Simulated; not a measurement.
**NbTe2: lattice vibrations and screening**

This session takes NbTe2 and sets out to tighten the relaxation for response calculations, get the zone-centre modes and read the electric field gradients at the nuclei.

Computed with an electronic-structure code (DFT PBE+D3(BJ), scalar-relativistic, plane waves, PAW, unless a step's input says otherwise).

1 further run of the same task is left out (set aside as unsound or not needed).

### 1 The system as given

The structure is monoclinic, space group C2/m (No. 12). Conventional cell: a = 14.384 Å, b = 3.604 Å, c = 9.217 Å, α = 90.00°, β = 109.46°, γ = 90.00°. Nb (site symmetry m) is surrounded by 6 Te at 2.67 to 2.89 Å. Nb (site symmetry 2/m) has 6 Te at 2.82 to 2.87 Å as nearest neighbours. Te (site symmetry m) is surrounded by 3 Nb at 2.84 to 2.89 Å. Around Te (site symmetry m) lie 3 Nb at 2.74 to 2.87 Å. Around Te (site symmetry m) lie 3 Nb at 2.67 to 2.82 Å.

As a file:

```
CELL_PARAMETERS angstrom
7.19170 -1.80221 0.05039
7.19170 1.80221 0.05039
-3.13158 0.00000 8.66819
ATOMIC_POSITIONS crystal
Nb 0.36296 0.36296 0.71174
Nb 0.63704 0.63704 0.28826
Nb 0.00000 0.00000 0.00000
Te 0.70141 0.70141 0.62058
Te 0.29859 0.29859 0.37942
Te 0.99934 0.99934 0.31119
Te 0.00066 0.00066 0.68881
Te 0.34782 0.34782 0.99308
Te 0.65218 0.65218 0.00692
```

It is the result of an earlier relaxation at this level (volume 25.03 Å³/atom; gap on the mesh: none (metal)).

### 2 A stricter relaxation, with the smearing for a metal

The response runs start from a cell at rest, found with their own mesh and filling of the bands.

Input file input.yaml:

```yaml
crystal:
  lattice:
    - [7.1917016875, -1.8022097458, 0.0503897755]
    - [7.1917016875, 1.8022097458, 0.0503897755]
    - [-3.1315807508, 0.0, 8.6681912602]
  atoms:
    - { symbol: Nb, position: [0.3629641495, 0.3629641495, 0.7117391279] }
    - { symbol: Nb, position: [0.6370358505, 0.6370358505, 0.2882608721] }
    - { symbol: Nb, position: [0.0, 0.0, 0.0] }
    - { symbol: Te, position: [0.7014148153, 0.7014148153, 0.6205813169] }
    - { symbol: Te, position: [0.2985851847, 0.2985851847, 0.3794186831] }
    - { symbol: Te, position: [-0.0006563225, -0.0006563225, 0.3111900736] }
    - { symbol: Te, position: [1.0006563225, 1.0006563225, 0.6888099264] }
    - { symbol: Te, position: [0.3478190971, 0.3478190971, 0.9930794854] }
    - { symbol: Te, position: [0.6521809029, 0.6521809029, 0.0069205146] }
basis:
  ecutwfc: 420
kpoints:
  mp_grid: { grid: [10, 10, 4] }
hamiltonian:
  xc: pbe
  dispersion: d3bj
scf:
  occupations: { method: fermi_dirac, width: 0.15 }
output:
  forces: true
  stress: true
  eigenvalues: true
relax:
  adjacent_minimum: "off"
  f_tol: 0.001
  max_steps: 60
  cell: { stress_tol: 0.01 }
```

Run with:

```
$ dft run input.yaml --threads 8 --pin off --max-ram 22528MiB --backend cpu --events-out ev --progress --plain --runs-dir out
```

What it wrote:

```text
Warning: RAYON_NUM_THREADS=8 ignored (pool sized by the plan → 8); use --threads N
basis.fft_grid_basis auto: the FFT boxes are laid along the combinations [[1, -1, 0], [0, 1, 0], [0, 0, 1]] of the cell's own vectors, 3.604, 7.414 and 9.217 Å long. The dense box has 25×50×64 points. Along the cell's own vectors, as sized, it would have 50×50×64, 2.00 times as many. Of the 4 symmetry operations that the crystal satisfies within crystal.symmetry.tolerance (time reversal apart; of a slab, those that keep its plane) the dense box along the cell's own vectors carries 4, and the one as laid loses 2 of those. basis.fft_grid_basis: typed keeps the cell's own vectors: state it where this run's energies or levels are differenced outside the engine with another run's, or held beside a run that keeps those vectors.
band count auto-derived: 83 (N_el = 135.0; filled up to band 68; 81 by the electrons, moments and atoms)
Engine: dft, aarch64-unknown-linux-gnu
Pseudopotentials: kind: paw
Pseudopotential: Nb, paw, valence charge 13, recommended cutoff 420 eV (normal), Nb.paw
Pseudopotential: Te, paw, valence charge 16, recommended cutoff 420 eV (normal), Te.paw
Functional definition: PBE
  parameter kappa = 0.804
  parameter beta = 0.06672455060314922
  exchange = pbe_x(kappa = kappa, mu = beta*pi^2/3)
  correlation = pbe_c(beta = beta)
Crystal: 9 atoms, lattice volume = 225.265 Å³
Basis set: ecut = 420 eV, 4393 PW (Γ), FFT grids on a1−a2, a2, a3, exchange–correlation on 50×100×128 points (8 copies of the dense FFT grid, shifted against one another)
Bands: 83, of which v1, the nominal top of the filled ones, is band 68 counted from 1 (67 counted from 0)
Symmetry: 4 space group operations
Space group: C2/m (ITA 12), of the structure as read, at distance tolerance 6.1e-5 Å
k-points: 117 of 400
Non-local potential: Nb, projectors of the file, l = 0: 3, l = 1: 2, l = 2: 2, l = 3: 1
Non-local potential: Te, projectors of the file, l = 0: 2, l = 1: 2, l = 2: 2, l = 3: 2
PAW form: soft (Blöchl's): semilocal exchange-correlation on the pseudo side does not see the compensation charge
PAW one-centre angular grid: Nb, 590 points (default); XC on 64 Gauss nodes
PAW one-centre angular grid: Te, 590 points (default); XC on 64 Gauss nodes
Initial density: superposition of atomic densities (neutral atoms: chi_scale 0, normalization atom), corrected by the library's trained network
Initial wavefunctions: pseudopotential atomic-orbital guess
Functional: x = pbe(κ = 0.804, μ = 0.2195149727645171), c = pbe(β = 0.06672455060314922)
SCF iter   1: F=—  HF=-55545.771320 eV  |F-HF|=—  |Δ(HF+E_count)|=         —  Δρ=4.42e-3  dr2=4.72e-2  ethr=1.77e-3  ⟨swp⟩=6.8  Hψ=39459  notcnv=0
preconditioner: auto → Kerker (q_TF=auto, 2.505 Å⁻¹)  [metal: Δε(μ)=0.011 eV  Ē_g=7.420 eV  σ=0.150 eV  W_gap=0.02  n_scr=64 (ndim 8)  ℏωp=17.7 eV  f_vac=0.005  D(μ)=3.70/eV (n_scr^D=12)]
SCF iter   2: F=—  HF=-55545.768802 eV  |F-HF|=—  |Δ(HF+E_count)|=   2.52e-3  Δρ=2.61e-3  dr2=1.74e-2  ethr=3.50e-5  ⟨swp⟩=1.9  Hψ=11984  notcnv=0
SCF iter   3: F=—  HF=-55545.767886 eV  |F-HF|=—  |Δ(HF+E_count)|=   9.17e-4  Δρ=3.63e-4  dr2=7.92e-4  ethr=1.29e-5  ⟨swp⟩=2.0  Hψ=12099  notcnv=0
SCF iter   4: F=—  HF=-55545.767825 eV  |F-HF|=—  |Δ(HF+E_count)|=   6.02e-5  Δρ=1.73e-4  dr2=1.96e-4  ethr=5.86e-7  ⟨swp⟩=2.6  Hψ=16887  notcnv=0
SCF iter   5: F=—  HF=-55545.767796 eV  |F-HF|=—  |Δ(HF+E_count)|=   2.92e-5  Δρ=5.26e-5  dr2=1.98e-5  ethr=1.45e-7  ⟨swp⟩=2.0  Hψ=12605  notcnv=0
SCF iter   6: F=—  HF=-55545.767862 eV  |F-HF|=—  |Δ(HF+E_count)|=   6.63e-5  Δρ=1.80e-5  dr2=1.60e-6  ethr=1.47e-8  ⟨swp⟩=2.0  Hψ=12204  notcnv=0
SCF iter   7: F=—  HF=-55545.767863 eV  |F-HF|=—  |Δ(HF+E_count)|=   5.19e-7  Δρ=5.87e-6  dr2=1.50e-7  ethr=1.19e-9  ⟨swp⟩=2.0  Hψ=12800  notcnv=0
SCF iter   8: F=-55545.767863 eV  HF=-55545.767863 eV  |F-HF|=2.29e-9  |Δ(HF+E_count)|=   6.31e-8  Δρ=1.94e-6  dr2=1.50e-8  ethr=7.41e-11  ⟨swp⟩=6.3  Hψ=36578  notcnv=0
SCF 1 converged in 8 iterations: F = -55545.767863 eV  dr2 = 1.50e-8
relax step   1: F+E_penalty+E_count = -55545.76786296 eV  Δ(F+E_penalty+E_count) = +0.000e0 eV  max|allowed force component| = 2.546e-2 eV/Å  Δτ_max = 0.0000 Å  P = +0.118 GPa  Ω = 225.265 Å³  (8 SCF iters, dr2 threshold 1.00e-7 eV, accepted)
[... 14 lines left out ...]
relax step   2: F+E_penalty+E_count = -55545.76785367 eV  Δ(F+E_penalty+E_count) = +9.290e-6 eV  max|allowed force component| = 4.631e-2 eV/Å  Δτ_max = 0.0169 Å  P = -0.179 GPa  Ω = 225.922 Å³  energy of the carried Pulay correction = -1.220e-4 eV  (7 SCF iters, dr2 threshold 1.34e-7 eV, accepted)
[... 11 lines left out ...]
relax step   3: F+E_penalty+E_count = -55545.76858921 eV  Δ(F+E_penalty+E_count) = -7.355e-4 eV  max|allowed force component| = 6.237e-3 eV/Å  Δτ_max = 0.0070 Å  P = +0.002 GPa  Ω = 225.509 Å³  energy of the carried Pulay correction = -4.540e-5 eV  (6 SCF iters, dr2 threshold 1.34e-7 eV, accepted)
[... 10 lines left out ...]
relax step   4: F+E_penalty+E_count = -55545.76859181 eV  Δ(F+E_penalty+E_count) = -2.600e-6 eV  max|allowed force component| = 5.699e-3 eV/Å  Δτ_max = 0.0016 Å  P = -0.001 GPa  Ω = 225.542 Å³  energy of the carried Pulay correction = -5.151e-5 eV  (6 SCF iters, dr2 threshold 2.43e-9 eV, accepted)
[... 10 lines left out ...]
relax step   5: F+E_penalty+E_count = -55545.76860539 eV  Δ(F+E_penalty+E_count) = -1.358e-5 eV  max|allowed force component| = 9.927e-4 eV/Å  Δτ_max = 0.0011 Å  P = -0.002 GPa  Ω = 225.533 Å³  energy of the carried Pulay correction = -4.983e-5 eV  (6 SCF iters, dr2 threshold 2.03e-9 eV, accepted)
[... 17 lines left out ...]
relax step   6: F+E_penalty+E_count = -55545.76865355 eV  Δ(F+E_penalty+E_count) = -4.816e-5 eV  max|allowed force component| = 9.894e-4 eV/Å  Δτ_max = 0.0000 Å  P = -0.002 GPa  Ω = 225.533 Å³  stress off target by 3.90e-3 GPa  SCF on the basis re-selected at this cell (its energy is not comparable with the rows above)  (10 SCF iters)
basis re-selected at this cell: Δ(F+E_penalty+E_count) = -4.816e-5 eV, ΔP = -0.000 GPa vs the last step (what re-selecting the basis moved, of the pressure what is left beyond the Pulay correction that the steps carried, after the strain that the cell walked since its last selection, with what the two solves' SCF thresholds leave and, on support functions, any second-order correction that the steps lacked; it is no measure of the basis error at this ecutwfc). This SCF's stress stands 3.90e-3 GPa from its target on what of the cell is left free (relax.cell.stress_tol is 1.00e-2 GPa) and its largest allowed force component is 9.89e-4 eV/Å (relax.f_tol is 1.00e-3 eV/Å): within both
SCF converged after 10 iterations
Free energy (F): -55545.768654 eV
Harris-Foulkes:  -55545.768654 eV  (|F-HF|=7.28e-12)
Internal energy: -55545.484459 eV  (E = F + TS)
E sigma→0 (E₀):  -55545.626556 eV
Entropy (-TS):   -0.284194 eV (-31.577 meV/atom)
Fermi energy:    12.741154 eV
--- Per-component energies (eV) ---
  E_band       = -1619.758143
  E_kinetic    = 2271.539857
  E_local      = -9226.149405  (includes V_loc(G=0)·N_el)
  E_nonlocal   = -1500.194599
  E_hartree    = 5353.894798
  E_xc         = -1275.354309
  E_vxc        = -1268.133637  (∫ρ·V_xc dr)
  E_paw        = -37196.251921  (= ΣΔE_a)
  E_vpaw       = -2604.608814  (= ΣTr[D̂ρ^β])
  E_aug_tail   = -0.001142  (compensation charges beyond the density's cutoff)
  E_ewald      = -13967.885053
  E_disp       = -5.082686  (pairwise vdW)
  E_smearing   = -0.284194  (= −TS)
  E_closure    = 0.000000  (closes the sum)
  Σ components = -55545.768654   (vs F -55545.768654, Δ=0.00e0)
--- Forces (eV/Å), atoms counted from 1 ---
  atom   1  Nb    -0.00036540     0.00000000    -0.00098938
  atom   2  Nb     0.00036540    -0.00000000     0.00098938
  atom   3  Nb     0.00000000     0.00000000     0.00000000
  atom   4  Te    -0.00076718    -0.00000000    -0.00037964
  atom   5  Te     0.00076718     0.00000000     0.00037964
  atom   6  Te    -0.00059475    -0.00000000    -0.00037841
  atom   7  Te     0.00059475     0.00000000     0.00037841
  atom   8  Te    -0.00043948    -0.00000000     0.00017189
  atom   9  Te     0.00043948     0.00000000    -0.00017189
  max |Σ_I F_I| component: 0.00e0 eV/Å
--- Stress (GPa, compression-positive) ---
        0.001198      -0.000000       0.000455
       -0.000000      -0.003899       0.000000
        0.000455       0.000000      -0.003004
  P = ⅓ Tr σ = -0.0019 GPa (-0.019 kbar)
--- Band table (eV; the first three rows and the last of 117) ---
  k-point 0: bands = ["-42.3246", "-42.3130", "-42.2937", "-24.1616", "-24.1511", "-24.1496", "-24.1474", "-24.0997", "-24.0989", "-24.0963", "-24.0903", "-24.0887", "-24.0886", "-24.0847", "-24.0843", "-24.0734", "-24.0714", "-24.0580", "-24.0552", "-24.0492", "-24.0487", "-24.0288", "-24.0279", "-24.0043", "-24.0014", "-24.0014", "-23.9935", "-23.9762", "-23.9736", "-23.9591", "-23.9554", "-23.9496", "-23.9439", "-18.5367", "-18.4464", "-18.4419", "-18.4410", "-18.4014", "-18.3806", "-18.3600", "-18.3571", "-18.2289", "-0.3248", "0.8386", "1.0742", "1.5391", "1.6718", "2.0839", "6.7285", "7.7472", "7.8352", "8.0482", "8.5565", "9.2139", "10.2228", "10.3622", "10.7244", "10.7859", "11.0851", "11.4494", "11.6003", "11.6079", "12.0654", "12.1452", "12.2697", "12.4291", "12.6552", "13.0020", "13.5311", "13.5653", "13.6469", "14.5412", "14.6134", "14.8389", "15.2845", "15.3718", "15.6188", "15.7379", "15.9761", "16.1735", "16.4835", "17.0348", "17.5894"]
[... 3 lines left out ...]
--- Relaxed structure (5 steps of the walk, 5 accepted, 1 SCFs on fresh bases) ---
  F+E_penalty+E_count = -55545.76865355 eV   max|allowed force component| = 9.894e-4 eV/Å   (the final SCF, on the basis selected at the relaxed cell)
  cell:  # Å, volume = 225.5328 Å³
    - [7.212225025719974, -1.8014624521958431, 0.06321597164726561]
    - [7.212225025719974, 1.8014624521958431, 0.06321597164726561]
    - [-3.124944041602576, -7.980950958517221e-19, 8.651922041039697]
  atoms:
    - { symbol: Nb, position: [0.3627971666704426, 0.3627971666704426, 0.7113159609125045] }
    - { symbol: Nb, position: [0.6372028333295574, 0.6372028333295574, 0.28868403908749574] }
    - { symbol: Nb, position: [1.0865401712762918e-20, 1.0865401712763237e-20, 4.99049739101135e-20] }
    - { symbol: Te, position: [0.701689146016305, 0.701689146016305, 0.6217056036904209] }
    - { symbol: Te, position: [0.2983108539836949, 0.2983108539836949, 0.37829439630957884] }
    - { symbol: Te, position: [-0.00021271145949028347, -0.00021271145949028347, 0.31179671433330086] }
    - { symbol: Te, position: [1.0002127114594905, 1.0002127114594905, 0.6882032856666995] }
    - { symbol: Te, position: [0.34819587560824483, 0.34819587560824483, 0.9938355831282204] }
    - { symbol: Te, position: [0.6518041243917551, 0.6518041243917551, 0.006164416871779772] }
```

Wall time 3 min (8 threads of Arm Neoverse N1, shared host); peak memory 2 GiB.

The steps of the relaxation:

| step | E - E(step 1) (eV/cell) | largest force component (eV/Å) | pressure (GPa) | volume (Å³) |
| --- | --- | --- | --- | --- |
| 1 | 0.0000 | 0.0255 | 0.12 | 225.26 |
| 2 | 0.0000 | 0.0463 | -0.18 | 225.92 |
| 3 | -0.0007 | 0.0062 | 0.00 | 225.51 |
| 4 | -0.0007 | 0.0057 | 0.00 | 225.54 |
| 5 | -0.0007 | 0.0010 | 0.00 | 225.53 |
| 6 | -0.0008 | 0.0010 | 0.00 | 225.53 |

Step 1 is the start. Step 6 repeats the geometry before it on a plane-wave basis chosen anew for that cell, so its energy need not be comparable with the rows above.

Lengths and angles in the start's conventional setting:

|  | before | after | change |
| --- | --- | --- | --- |
| a (Å) | 14.384 | 14.425 | +0.3 % |
| b (Å) | 3.604 | 3.603 | 0.0 % |
| c (Å) | 9.217 | 9.199 | -0.2 % |
| β (°) | 109.46 | 109.36 | -0.1 % |
| volume (Å³/atom) | 25.03 | 25.06 | +0.1 % |
| shortest distance (Å) | 2.673 | 2.676 | +0.1 % |
| space group (0.01 Å) | C2/m | C2/m | same |

Forces and stress were held to the start's 4 operations: a distortion of lower symmetry was not tested.

[end of part 1 of 3]
